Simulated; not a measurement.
# CO2: under pressure

This session takes CO2 and sets out to put it under pressure.

Computed with an electronic-structure code (DFT PBE+D3(BJ), scalar-relativistic, plane waves, PAW, unless a step's input says otherwise).

## 1. Starting point

It takes space group Cmce (No. 64, orthorhombic). Conventional cell: a = 5.591 Å, b = 5.027 Å, c = 6.743 Å, α = 90.00°, β = 90.00°, γ = 90.00°. Around C (site symmetry 2/m) lie 2 O at 1.17 Å. O (site symmetry m) is surrounded by 1 C at 1.17 Å.

Coordinates:

```xyz
6
Lattice="2.7956 -2.5133 0.0000 2.7956 2.5133 0.0000 0.0000 0.0000 6.7430" Properties=species:S:1:pos:R:3 pbc="T T T"
C     0.0000    0.0000    0.0000
C     2.7956    0.0000    3.3715
O     2.7956   -1.5747    6.0459
O     2.7956    1.5747    0.6971
O     2.7956   -0.9386    2.6744
O     2.7956    0.9386    4.0686
```

It goes back to an entry of the Materials Project, which need not be the stable form.

It is the result of an earlier relaxation at this level (volume 15.79 Å³/atom; gap on the mesh: 6.53 eV).

## 2. Relaxing at 9 GPa

At a set pressure the run lowers the enthalpy E + PV, so the energy alone may rise along the way.

File input.yaml:

```yaml
crystal:
  lattice:
    - [2.63591123, -2.38737812, 0.0]
    - [2.63591123, 2.38737812, 0.0]
    - [0.0, 0.0, 6.58717491]
  atoms:
    - { symbol: C, position: [0.0, 0.0, 0.0] }
    - { symbol: C, position: [0.5, 0.5, 0.5] }
    - { symbol: O, position: [0.80650857, 0.19349143, 0.89184339] }
    - { symbol: O, position: [0.19349143, 0.80650857, 0.10815661] }
    - { symbol: O, position: [0.69349143, 0.30650857, 0.39184339] }
    - { symbol: O, position: [0.30650857, 0.69349143, 0.60815661] }
basis:
  ecutwfc: 420
kpoints:
  mp_grid: { grid: [6, 6, 4] }
hamiltonian:
  xc: pbe
  dispersion: d3bj
scf:
  occupations: { method: gaussian, width: 0.1 }
output:
  forces: true
  stress: true
  eigenvalues: true
relax:
  adjacent_minimum: "off"
  f_tol: 0.05
  max_steps: 60
  cell: { stress_tol: 0.3, p_target: 9.0 }
```

Command:

```sh
dft run input.yaml --threads 4 --pin off --max-ram 10240MiB --backend cpu --events-out ev --progress --plain --runs-dir out
```

The log of the run:

```text
Warning: RAYON_NUM_THREADS=4 ignored (pool sized by the plan → 4); use --threads N
Engine: dft, aarch64-unknown-linux-gnu
Pseudopotentials: kind: paw
Pseudopotential: C, paw, valence charge 4, recommended cutoff 420 eV (normal), C.paw
Pseudopotential: O, paw, valence charge 6, recommended cutoff 420 eV (normal), O.paw
Functional definition: PBE
  parameter kappa = 0.804
  parameter beta = 0.06672455060314922
  exchange = pbe_x(kappa = kappa, mu = beta*pi^2/3)
  correlation = pbe_c(beta = beta)
Crystal: 6 atoms, lattice volume = 82.905 Å³
Basis set: ecut = 420 eV, 1601 PW (Γ), exchange–correlation on 48×48×90 points (8 copies of the dense FFT grid, shifted against one another)
Bands: 22, of which v1, the nominal top of the filled ones, is band 16 counted from 1 (15 counted from 0)
Symmetry: 8 space group operations
Space group: Cmce (ITA 64), of the structure as read, at distance tolerance 4.4e-5 Å
k-points: 39 of 144
Non-local potential: C, projectors of the file, l = 0: 2, l = 1: 2, l = 2: 1
Non-local potential: O, projectors of the file, l = 0: 2, l = 1: 2, l = 2: 1
PAW form: soft (Blöchl's): semilocal exchange-correlation on the pseudo side does not see the compensation charge
PAW one-centre angular grid: C, 110 points (default); XC on 64 Gauss nodes
PAW one-centre angular grid: O, 110 points (default); XC on 64 Gauss nodes
Initial density: superposition of atomic densities (neutral atoms: chi_scale 0, normalization atom), corrected by the library's trained network
Initial wavefunctions: pseudopotential atomic-orbital guess
Functional: x = pbe(κ = 0.804, μ = 0.2195149727645171), c = pbe(β = 0.06672455060314922)
SCF iter   1: F=—  HF=-2770.141532 eV  |F-HF|=—  |Δ(HF+E_count)|=         —  Δρ=3.97e-3  dr2=4.27e-3  ethr=1.77e-3  ⟨swp⟩=5.9  Hψ=4203  notcnv=0
preconditioner: auto → none  [insulator: Δε(μ)=6.619 eV  Ē_g=16.027 eV  σ=0.100 eV  W_gap=1.00  n_scr=16 (ndim 8)  ℏωp=23.1 eV  f_vac=0.141  D(μ)=0.00/eV (n_scr^D=0)  ε∞_Penn≈3.1]
SCF iter   2: F=—  HF=-2770.143950 eV  |F-HF|=—  |Δ(HF+E_count)|=   2.42e-3  Δρ=1.88e-3  dr2=1.21e-3  ethr=1.34e-5  ⟨swp⟩=2.1  Hψ=1787  notcnv=0
SCF iter   3: F=—  HF=-2770.144646 eV  |F-HF|=—  |Δ(HF+E_count)|=   6.96e-4  Δρ=9.76e-4  dr2=3.33e-4  ethr=3.79e-6  ⟨swp⟩=2.0  Hψ=1391  notcnv=0
SCF iter   4: F=—  HF=-2770.144966 eV  |F-HF|=—  |Δ(HF+E_count)|=   3.20e-4  Δρ=1.11e-4  dr2=2.86e-6  ethr=1.04e-6  ⟨swp⟩=3.0  Hψ=1718  notcnv=0
SCF iter   5: F=—  HF=-2770.145183 eV  |F-HF|=—  |Δ(HF+E_count)|=   2.17e-4  Δρ=3.83e-5  dr2=3.15e-7  ethr=8.93e-9  ⟨swp⟩=2.3  Hψ=1323  notcnv=0
SCF iter   6: F=-2770.145184 eV  HF=-2770.145184 eV  |F-HF|=2.96e-9  |Δ(HF+E_count)|=   7.27e-7  Δρ=5.52e-6  dr2=7.49e-9  ethr=3.13e-10  ⟨swp⟩=7.6  Hψ=3721  notcnv=0
SCF 1 converged in 6 iterations: F = -2770.145184 eV  dr2 = 7.49e-9
relax step   1: F+E_penalty+E_count = -2770.14518353 eV  Δ(F+E_penalty+E_count) = +0.000e0 eV  max|allowed force component| = 1.225e-1 eV/Å  Δτ_max = 0.0000 Å  P = +1.632 GPa  Ω = 82.905 Å³  (6 SCF iters, dr2 threshold 1.00e-7 eV, accepted)
Crystal: 6 atoms, lattice volume = 72.164 Å³
Basis set: ecut = 420 eV, 1423 PW (Γ), exchange–correlation on 48×48×90 points (8 copies of the dense FFT grid, shifted against one another)
Initial density: handed on by an earlier stage of this run
Initial wavefunctions: those handed on with the density
iter 1 solved again at ethr=3.16e-4 eV; its pass at ethr=3.10e-3 eV (dr2=1.01e-1 eV) is discarded
SCF iter   1: F=—  HF=-2770.040225 eV  |F-HF|=—  |Δ(HF+E_count)|=         —  Δρ=1.41e-2  dr2=9.43e-2  ethr=3.16e-4  ⟨swp⟩=2.0  Hψ=4706  notcnv=0
preconditioner: auto → none  [insulator: Δε(μ)=6.804 eV  Ē_g=16.323 eV  σ=0.100 eV  W_gap=1.00  n_scr=16 (ndim 8)  ℏωp=24.7 eV  f_vac=0.026  D(μ)=0.00/eV (n_scr^D=0)  ε∞_Penn≈3.3]
SCF iter   2: F=—  HF=-2770.017532 eV  |F-HF|=—  |Δ(HF+E_count)|=   2.27e-2  Δρ=7.98e-3  dr2=1.68e-2  ethr=2.95e-4  ⟨swp⟩=2.0  Hψ=1559  notcnv=0
SCF iter   3: F=—  HF=-2770.015054 eV  |F-HF|=—  |Δ(HF+E_count)|=   2.48e-3  Δρ=3.26e-3  dr2=4.84e-3  ethr=5.25e-5  ⟨swp⟩=2.0  Hψ=1471  notcnv=0
SCF iter   4: F=—  HF=-2770.014293 eV  |F-HF|=—  |Δ(HF+E_count)|=   7.62e-4  Δρ=9.25e-4  dr2=1.55e-4  ethr=1.51e-5  ⟨swp⟩=2.9  Hψ=1609  notcnv=0
SCF iter   5: F=—  HF=-2770.014285 eV  |F-HF|=—  |Δ(HF+E_count)|=   8.05e-6  Δρ=9.56e-5  dr2=1.99e-6  ethr=4.84e-7  ⟨swp⟩=2.9  Hψ=1493  notcnv=0
SCF iter   6: F=-2770.014287 eV  HF=-2770.014287 eV  |F-HF|=2.16e-8  |Δ(HF+E_count)|=   2.11e-6  Δρ=1.04e-5  dr2=2.32e-8  ethr=1.87e-9  ⟨swp⟩=6.5  Hψ=3825  notcnv=0
SCF 2 converged in 6 iterations: F = -2770.014287 eV  dr2 = 2.32e-8
relax step   2: F+E_penalty+E_count = -2770.01428684 eV  Δ(F+E_penalty+E_count) = +1.309e-1 eV  max|allowed force component| = 1.775e-1 eV/Å  Δτ_max = 0.0500 Å  P = +5.342 GPa  Ω = 72.164 Å³  energy of the carried Pulay correction = +5.510e-2 eV  (6 SCF iters, dr2 threshold 6.00e-7 eV, accepted)
Crystal: 6 atoms, lattice volume = 62.159 Å³
Basis set: ecut = 420 eV, 1229 PW (Γ), exchange–correlation on 48×48×90 points (8 copies of the dense FFT grid, shifted against one another)
iter 1 solved again at ethr=4.29e-4 eV; its pass at ethr=3.10e-3 eV (dr2=1.37e-1 eV) is discarded
SCF iter   1: F=—  HF=-2769.650750 eV  |F-HF|=—  |Δ(HF+E_count)|=         —  Δρ=1.78e-2  dr2=1.30e-1  ethr=4.29e-4  ⟨swp⟩=1.8  Hψ=4671  notcnv=0
preconditioner: auto → none  [insulator: Δε(μ)=6.278 eV  Ē_g=16.660 eV  σ=0.100 eV  W_gap=1.00  n_scr=16 (ndim 8)  ℏωp=26.6 eV  f_vac=0.000  D(μ)=0.00/eV (n_scr^D=0)  ε∞_Penn≈3.6]
SCF iter   2: F=—  HF=-2769.614322 eV  |F-HF|=—  |Δ(HF+E_count)|=   3.64e-2  Δρ=7.31e-3  dr2=1.31e-2  ethr=4.08e-4  ⟨swp⟩=2.3  Hψ=1571  notcnv=0
SCF iter   3: F=—  HF=-2769.612589 eV  |F-HF|=—  |Δ(HF+E_count)|=   1.73e-3  Δρ=1.63e-3  dr2=5.78e-4  ethr=4.11e-5  ⟨swp⟩=2.1  Hψ=1449  notcnv=0
SCF iter   4: F=—  HF=-2769.612650 eV  |F-HF|=—  |Δ(HF+E_count)|=   6.01e-5  Δρ=1.19e-4  dr2=2.99e-6  ethr=1.81e-6  ⟨swp⟩=2.3  Hψ=1433  notcnv=0
iter 5 did not close the SCF: its close was put off for the readings that it lacked (scf_convergence_deferred on its scf_iter line)
SCF iter   5: F=-2769.612653 eV  HF=-2769.612652 eV  |F-HF|=5.33e-8  |Δ(HF+E_count)|=   2.96e-6  Δρ=1.71e-5  dr2=6.18e-8  ethr=9.35e-9  ⟨swp⟩=2.1  Hψ=1314  notcnv=0
SCF iter   6: F=-2769.612653 eV  HF=-2769.612653 eV  |F-HF|=8.99e-10  |Δ(HF+E_count)|=   6.93e-8  Δρ=2.15e-6  dr2=9.34e-10  ethr=1.93e-10  ⟨swp⟩=2.6  Hψ=3190  notcnv=0
SCF 3 converged in 6 iterations: F = -2769.612653 eV  dr2 = 9.34e-10
relax step   3: F+E_penalty+E_count = -2769.61265255 eV  Δ(F+E_penalty+E_count) = +4.016e-1 eV  max|allowed force component| = 3.469e-1 eV/Å  Δτ_max = 0.0598 Å  P = +12.447 GPa  Ω = 62.159 Å³  energy of the carried Pulay correction = +1.138e-1 eV  (6 SCF iters, dr2 threshold 6.00e-7 eV, accepted)
[... 12 lines left out ...]
relax step   4: F+E_penalty+E_count = -2769.50281279 eV  Δ(F+E_penalty+E_count) = +1.098e-1 eV  max|allowed force component| = 2.311e0 eV/Å  Δτ_max = 0.0343 Å  P = -0.764 GPa  Ω = 63.184 Å³  energy of the carried Pulay correction = +1.074e-1 eV  (6 SCF iters, dr2 threshold 6.00e-7 eV, rejected (line search))
[... 11 lines left out ...]
relax step   5: F+E_penalty+E_count = -2769.69088625 eV  Δ(F+E_penalty+E_count) = -7.823e-2 eV  max|allowed force component| = 3.379e-2 eV/Å  Δτ_max = 0.0032 Å  P = +9.574 GPa  Ω = 63.450 Å³  energy of the carried Pulay correction = +1.058e-1 eV  (6 SCF iters, accepted)
[... 12 lines left out ...]
relax step   6: F+E_penalty+E_count = -2769.72544968 eV  Δ(F+E_penalty+E_count) = -3.456e-2 eV  max|allowed force component| = 1.347e-2 eV/Å  Δτ_max = 0.0006 Å  P = +9.139 GPa  Ω = 64.107 Å³  energy of the carried Pulay correction = +1.017e-1 eV  (6 SCF iters, dr2 threshold 6.00e-7 eV, accepted)
[... 11 lines left out ...]
relax step   7: F+E_penalty+E_count = -2769.69559916 eV  Δ(F+E_penalty+E_count) = +2.985e-2 eV  max|allowed force component| = 1.031e-2 eV/Å  Δτ_max = 0.0000 Å  P = +8.218 GPa  Ω = 64.107 Å³  stress off target by 8.86e-1 GPa  SCF on the basis re-selected at this cell (its energy is not comparable with the rows above)  (6 SCF iters)
[... 13 lines left out ...]
relax step   8: F+E_penalty+E_count = -2769.65506729 eV  Δ(F+E_penalty+E_count) = +4.053e-2 eV  max|allowed force component| = 6.942e-3 eV/Å  Δτ_max = 0.0021 Å  P = +8.993 GPa  Ω = 63.254 Å³  energy of the carried Pulay correction = +5.323e-3 eV  (6 SCF iters, dr2 threshold 6.00e-7 eV, accepted)
iter 1 solved again at ethr=9.13e-8 eV; its pass at ethr=3.10e-3 eV (dr2=2.92e-5 eV) is discarded
SCF iter   1: F=—  HF=-2769.650246 eV  |F-HF|=—  |Δ(HF+E_count)|=         —  Δρ=1.43e-4  dr2=1.79e-6  ethr=9.13e-8  ⟨swp⟩=3.6  Hψ=6593  notcnv=0
preconditioner: auto → none  [insulator: Δε(μ)=6.211 eV  Ē_g=16.470 eV  σ=0.100 eV  W_gap=1.00  n_scr=16 (ndim 8)  ℏωp=26.4 eV  f_vac=0.005  D(μ)=0.00/eV (n_scr^D=0)  ε∞_Penn≈3.6]
SCF iter   2: F=—  HF=-2769.650226 eV  |F-HF|=—  |Δ(HF+E_count)|=   1.99e-5  Δρ=6.67e-5  dr2=3.39e-7  ethr=5.59e-9  ⟨swp⟩=2.1  Hψ=1319  notcnv=0
SCF iter   3: F=—  HF=-2769.650227 eV  |F-HF|=—  |Δ(HF+E_count)|=   1.07e-6  Δρ=1.02e-5  dr2=8.32e-9  ethr=1.06e-9  ⟨swp⟩=2.8  Hψ=1663  notcnv=0
iter 4 did not close the SCF: its close was put off for the readings that it lacked (scf_convergence_deferred on its scf_iter line)
SCF iter   4: F=-2769.650227 eV  HF=-2769.650227 eV  |F-HF|=2.15e-10  |Δ(HF+E_count)|=   3.07e-8  Δρ=8.20e-7  dr2=1.07e-10  ethr=2.60e-11  ⟨swp⟩=2.0  Hψ=1474  notcnv=0
iter 5 did not close the SCF: its close was put off for the readings that it lacked (scf_convergence_deferred on its scf_iter line)
SCF iter   5: F=-2769.650227 eV  HF=-2769.650227 eV  |F-HF|=1.36e-12  |Δ(HF+E_count)|=  2.18e-10  Δρ=8.29e-8  dr2=1.50e-12  ethr=1.00e-12  ⟨swp⟩=2.6  Hψ=1373  notcnv=0
SCF iter   6: F=-2769.650227 eV  HF=-2769.650227 eV  |F-HF|=0.00e0  |Δ(HF+E_count)|=  3.64e-12  Δρ=1.09e-8  dr2=4.59e-14  ethr=1.00e-12  ⟨swp⟩=1.8  Hψ=2225  notcnv=0
SCF 9 converged in 6 iterations: F = -2769.650227 eV  dr2 = 4.59e-14
relax step   9: F+E_penalty+E_count = -2769.65022729 eV  Δ(F+E_penalty+E_count) = +4.840e-3 eV  max|allowed force component| = 7.096e-3 eV/Å  Δτ_max = 0.0000 Å  P = +8.887 GPa  Ω = 63.254 Å³  stress off target by 1.44e-1 GPa  SCF on the basis re-selected at this cell (its energy is not comparable with the rows above)  (6 SCF iters)
basis re-selected at this cell: Δ(F+E_penalty+E_count) = +4.840e-3 eV, ΔP = -0.106 GPa vs the last step (what re-selecting the basis moved, of the pressure what is left beyond the Pulay correction that the steps carried, after the strain that the cell walked since its last selection, with what the two solves' SCF thresholds leave and, on support functions, any second-order correction that the steps lacked; it is no measure of the basis error at this ecutwfc). This SCF's stress stands 1.44e-1 GPa from its target on what of the cell is left free (relax.cell.stress_tol is 3.00e-1 GPa) and its largest allowed force component is 7.10e-3 eV/Å (relax.f_tol is 5.00e-2 eV/Å): within both
SCF converged after 6 iterations
Free energy (F): -2769.650227 eV
Harris-Foulkes:  -2769.650227 eV  (|F-HF|=0.00e0)
Internal energy: -2769.650227 eV  (E = F + TS)
E sigma→0 (E₀):  -2769.650227 eV
Fermi energy:    4.258955 eV
--- Per-component energies (eV) ---
  E_band       = -213.100800
  E_kinetic    = 876.551355
  E_local      = -1963.762952  (includes V_loc(G=0)·N_el)
  E_nonlocal   = 250.859701
  E_hartree    = 634.065692
  E_xc         = -384.663085
  E_vxc        = -486.421137  (∫ρ·V_xc dr)
  E_paw        = -832.499647  (= ΣΔE_a)
  E_vpaw       = -158.469024  (= ΣTr[D̂ρ^β])
  E_aug_tail   = 0.009871  (compensation charges beyond the density's cutoff)
  E_ewald      = -1349.593187
  E_disp       = -0.617974  (pairwise vdW)
  E_smearing   = -0.000000  (= −TS)
  E_closure    = -0.000000  (closes the sum)
  Σ components = -2769.650227   (vs F -2769.650227, Δ=0.00e0)
--- Forces (eV/Å), atoms counted from 1 ---
  atom   1  C      0.00000000     0.00000000     0.00000000
  atom   2  C      0.00000000     0.00000000     0.00000000
  atom   3  O     -0.00000000    -0.00709557     0.00468149
  atom   4  O      0.00000000     0.00709557    -0.00468149
  atom   5  O      0.00000000     0.00709557     0.00468149
  atom   6  O     -0.00000000    -0.00709557    -0.00468149
  max |Σ_I F_I| component: 1.73e-18 eV/Å
--- Stress (GPa, compression-positive) ---
        8.866441       0.000000       0.000000
        0.000000       8.856148      -0.000000
        0.000000      -0.000000       8.939049
  P = ⅓ Tr σ = 8.8872 GPa (88.872 kbar)
--- Band table (eV; the first three rows and the last of 39) ---
  k-point 0: bands = ["-20.3347", "-19.9017", "-18.8521", "-18.6321", "-4.9948", "-4.5549", "-4.5209", "-3.3497", "-2.3365", "-2.2738", "-2.2220", "-2.1547", "-0.4680", "-0.4556", "0.1610", "0.1943", "7.3644", "8.1255", "8.2006", "8.4174", "9.9611", "11.3797"]
  k-point 1: bands = ["-20.2816", "-19.9795", "-18.8056", "-18.6541", "-5.0379", "-4.7056", "-4.2010", "-3.2894", "-2.4331", "-2.3472", "-2.3146", "-2.1873", "-0.3626", "-0.3598", "0.0978", "0.0983", "7.5115", "8.2531", "8.2532", "8.7172", "9.6803", "10.7473"]
  k-point 2: bands = ["-20.1419", "-20.1419", "-18.7185", "-18.7185", "-4.9427", "-4.9427", "-3.6013", "-3.6013", "-2.5082", "-2.5082", "-2.2563", "-2.2563", "-0.1321", "-0.1321", "-0.1149", "-0.1149", "7.8737", "7.8737", "8.9495", "8.9495", "9.6438", "9.6438"]
  k-point 38: bands = ["-19.6075", "-19.6075", "-18.9122", "-18.9122", "-5.3505", "-5.3505", "-4.5536", "-4.5536", "-3.3934", "-3.3934", "-3.1274", "-3.1274", "-0.0899", "-0.0899", "0.5905", "0.5905", "9.4180", "9.4180", "10.1752", "10.1752", "12.7911", "12.7911"]
--- Relaxed structure (7 steps of the walk, 6 accepted, 2 SCFs on fresh bases) ---
  F+E_penalty+E_count = -2769.65022729 eV   max|allowed force component| = 7.096e-3 eV/Å   (the final SCF, on the basis selected at the relaxed cell)
  cell:  # Å, volume = 63.2536 Å³
    - [2.392393417415872, -2.183538221020107, 2.203675698083282e-17]
    - [2.392393417415872, 2.183538221020107, -2.2036756980832807e-17]
    - [1.163784616485715e-32, -6.080309250798913e-17, 6.0542720922008035]
  atoms:
    - { symbol: C, position: [-4.919842163611532e-19, 4.919842163611532e-19, -2.647202355950273e-19] }
    - { symbol: C, position: [0.5, 0.5, 0.5] }
    - { symbol: O, position: [0.7861926494491152, 0.2138073505508849, 0.8852321836340673] }
    - { symbol: O, position: [0.2138073505508849, 0.7861926494491152, 0.11476781636593279] }
    - { symbol: O, position: [0.7138073505508848, 0.2861926494491152, 0.38523218363406725] }
    - { symbol: O, position: [0.2861926494491152, 0.7138073505508848, 0.6147678163659328] }
```

Run time: 17 s. Hardware: 4 threads of Arm Neoverse N1, shared host; peak memory 0.39 GiB.

Relaxation path:

```csv
step,energy from step 1 (eV/cell),largest force component (eV/Å),pressure (GPa),volume (Å³)
1,0.0000,0.1225,1.63,82.91
2,0.1309,0.1775,5.34,72.16
3,0.5325,0.3469,12.45,62.16
4,0.6424,2.3111,-0.76,63.18
5,0.4543,0.0338,9.57,63.45
6,0.4197,0.0135,9.14,64.11
7,0.4496,0.0103,8.22,64.11
8,0.4901,0.0069,8.99,63.25
9,0.4950,0.0071,8.89,63.25
```

Step 1 is the start. Steps 7, 9 each repeat the geometry before them on a plane-wave basis chosen anew, so the energy can jump there without any move. Step 4 was tried and not accepted.

Lengths and angles in the start's conventional setting:

«Before» is this run's own start.

|  | before | after | change |
| --- | --- | --- | --- |
| a (Å) | 5.272 | 4.785 | -9.2 % |
| b (Å) | 4.775 | 4.367 | -8.5 % |
| c (Å) | 6.587 | 6.054 | -8.1 % |
| volume (Å³/atom) | 13.82 | 10.54 | -23.7 % |
| shortest distance (Å) | 1.167 | 1.164 | -0.2 % |
| space group (0.01 Å) | Cmce | Cmce | same |

The run keeps the 8 symmetry operations of the start, so it could not have lowered the symmetry.

(Continued in part 2 of 4.)
